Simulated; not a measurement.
Program: an electronic-structure code.

Input file:

```yaml
crystal:
  lattice:
    - [5.66946, 0.0, 0.0]
    - [-2.83473, 4.909896, 0.0]
    - [0.0, 0.0, 19.1793]
  atoms:
    - { symbol: W, position: [0.0, 0.0, 0.0521395] }
    - { symbol: C, position: [0.3333333, 0.1666667, 0.1247751] }
    - { symbol: W, position: [0.0, 0.0, 0.1974108] }
    - { symbol: C, position: [0.3333333, 0.1666667, 0.2700464] }
    - { symbol: W, position: [0.0, 0.5, 0.0521395] }
    - { symbol: C, position: [0.3333333, 0.6666667, 0.1247751] }
    - { symbol: W, position: [0.0, 0.5, 0.1974108] }
    - { symbol: C, position: [0.3333333, 0.6666667, 0.2700464] }
    - { symbol: W, position: [0.5, 0.0, 0.0521395] }
    - { symbol: C, position: [0.8333333, 0.1666667, 0.1247751] }
    - { symbol: W, position: [0.5, 0.0, 0.1974108] }
    - { symbol: C, position: [0.8333333, 0.1666667, 0.2700464] }
    - { symbol: W, position: [0.5, 0.5, 0.0521395] }
    - { symbol: C, position: [0.8333333, 0.6666667, 0.1247751] }
    - { symbol: W, position: [0.5, 0.5, 0.1974108] }
    - { symbol: C, position: [0.8333333, 0.6666667, 0.2700464] }
    - { symbol: W, position: [0.492221, 0.0218157, 0.5891401] }
    - { symbol: F, position: [0.492221, 0.0218157, 0.4937248] }
    - { symbol: F, position: [0.861787, 0.1647179, 0.5891401] }
    - { symbol: F, position: [0.5405808, 0.3660492, 0.5891401] }
    - { symbol: F, position: [0.122655, -0.1210865, 0.5891401] }
    - { symbol: F, position: [0.4438612, -0.3224177, 0.5891401] }
    - { symbol: F, position: [0.492221, 0.0218157, 0.6845555] }
basis:
  ecutwfc: 420.0
kpoints:
  mp_grid: { grid: [4, 4, 1] }
hamiltonian:
  xc: pbe
  dispersion: d3bj
  pseudopotentials: { kind: paw, paw: { folder: soft_1 } }
scf:
  occupations: { method: fermi_dirac, width: 0.1 }
  lower_state_search: "off"
  max_iter: 75
md:
  timestep: 1
  n_steps: 25
  ensemble: nve
  initial_velocities: zero
  seed: 508700
  initial_site_velocities:
    - { site: 16, velocity: [0.0, 0.0, -0.017999] }
    - { site: 17, velocity: [0.0, 0.0, -0.017999] }
    - { site: 18, velocity: [0.0, 0.0, -0.017999] }
    - { site: 19, velocity: [0.0, 0.0, -0.017999] }
    - { site: 20, velocity: [0.0, 0.0, -0.017999] }
    - { site: 21, velocity: [0.0, 0.0, -0.017999] }
    - { site: 22, velocity: [0.0, 0.0, -0.017999] }
  constraints: [{ sites: [0, 4, 8, 12] }]
  temperature_schedule: [{ n_steps: 10, end_temperature: 100.0 }]
```

Run as:

```bash
$ dft run input.yaml --threads 4 --pin off --max-ram 10240MiB --backend cpu --events-out ev --progress --plain --runs-dir out
```

Question: Does this input run?

Answer: The input was rejected before any iteration.

```
Error: invalid value for `md.temperature_schedule`: only applies to ensemble: nvt_langevin, nvt_nose_hoover or npt_langevin, whose set-point it moves — drop it or switch ensemble
```

Run time: the PBE-D3(BJ) dynamics run behind this (23 atoms in its input) lasted 0.07 s of wall time on 4 threads of Arm Neoverse N1, with a peak memory of 0.088 GiB. The host was shared, and the program was a development build.
